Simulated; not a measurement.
Geometry optimisation, DFT PBE, scalar-relativistic, plane waves, PAW.

The input (input.yaml):

```yaml
crystal:
  lattice:
    - [5.009476, 0.0, 0.0]
    - [0.0, 5.009476, 0.0]
    - [0.0, 0.0, 5.009476]
  atoms:
    - { symbol: Li, position: [0.0, 0.0, 0.0] }
    - { symbol: Si, position: [0.5, 0.5, 0.5] }
    - { symbol: B, position: [0.75, 0.75, 0.75] }
    - { symbol: Li, position: [0.5, 0.5, 0.0] }
    - { symbol: Si, position: [0.0, 0.0, 0.5] }
    - { symbol: B, position: [0.25, 0.25, 0.75] }
    - { symbol: Li, position: [0.5, 0.0, 0.5] }
    - { symbol: Si, position: [0.0, 0.5, 0.0] }
    - { symbol: B, position: [0.25, 0.75, 0.25] }
    - { symbol: Li, position: [0.0, 0.5, 0.5] }
    - { symbol: Si, position: [0.5, 0.0, 0.0] }
    - { symbol: B, position: [0.75, 0.25, 0.25] }
    - { symbol: F, position: [0.2401983, 0.7548928, 0.7477767] }
basis:
  ecutwfc: 420.0
kpoints:
  mp_grid: { grid: [4, 4, 4] }
hamiltonian:
  xc: pbe
scf:
  occupations: { method: gaussian, width: 0.1 }
  lower_state_search: "off"
relax:
  f_tol: 0.03
  max_steps: 60
  adjacent_minimum: "off"
```

Launched with:

```bash
$ dft run input.yaml --threads 2 --pin off --max-ram 5120MiB --backend cpu --events-out ev --progress --plain --runs-dir out
```

Where does it end, and by what steps?

The forces met the threshold. Limits of this set-up: coarse k mesh, odd electron count without spin. After 3 steps the energy has fallen by 0.042 eV; F13 moved furthest, 0.05 Å.

```
step  energy less start (eV)  largest force component (eV/Å)  accepted
   0                  0.0000                           0.314       yes
   1                 -0.0234                           0.154       yes
   2                 -0.0350                           0.067       yes
   3                 -0.0420                           0.011       yes
```

```xyz
13
Lattice="5.0095 0.0000 0.0000 0.0000 5.0095 0.0000 0.0000 0.0000 5.0095" Properties=species:S:1:pos:R:3
Li 0.020 -0.022 -0.024
Si 2.524 2.484 2.481
B 3.752 3.759 3.757
Li 2.478 2.529 -0.023
Si -0.026 0.024 2.481
B 1.249 1.255 3.757
Li 2.478 -0.021 2.527
Si -0.026 2.484 0.022
B 1.249 3.759 1.251
Li 0.020 2.530 2.527
Si 2.524 0.024 0.022
B 3.754 1.254 1.252
F 1.245 3.761 3.754
```

Whether the end is a true minimum wasn't checked by a vibrational analysis.

The run took 26 s on 2 threads of Arm Neoverse V1 (shared host), peak memory 0.43 GiB.
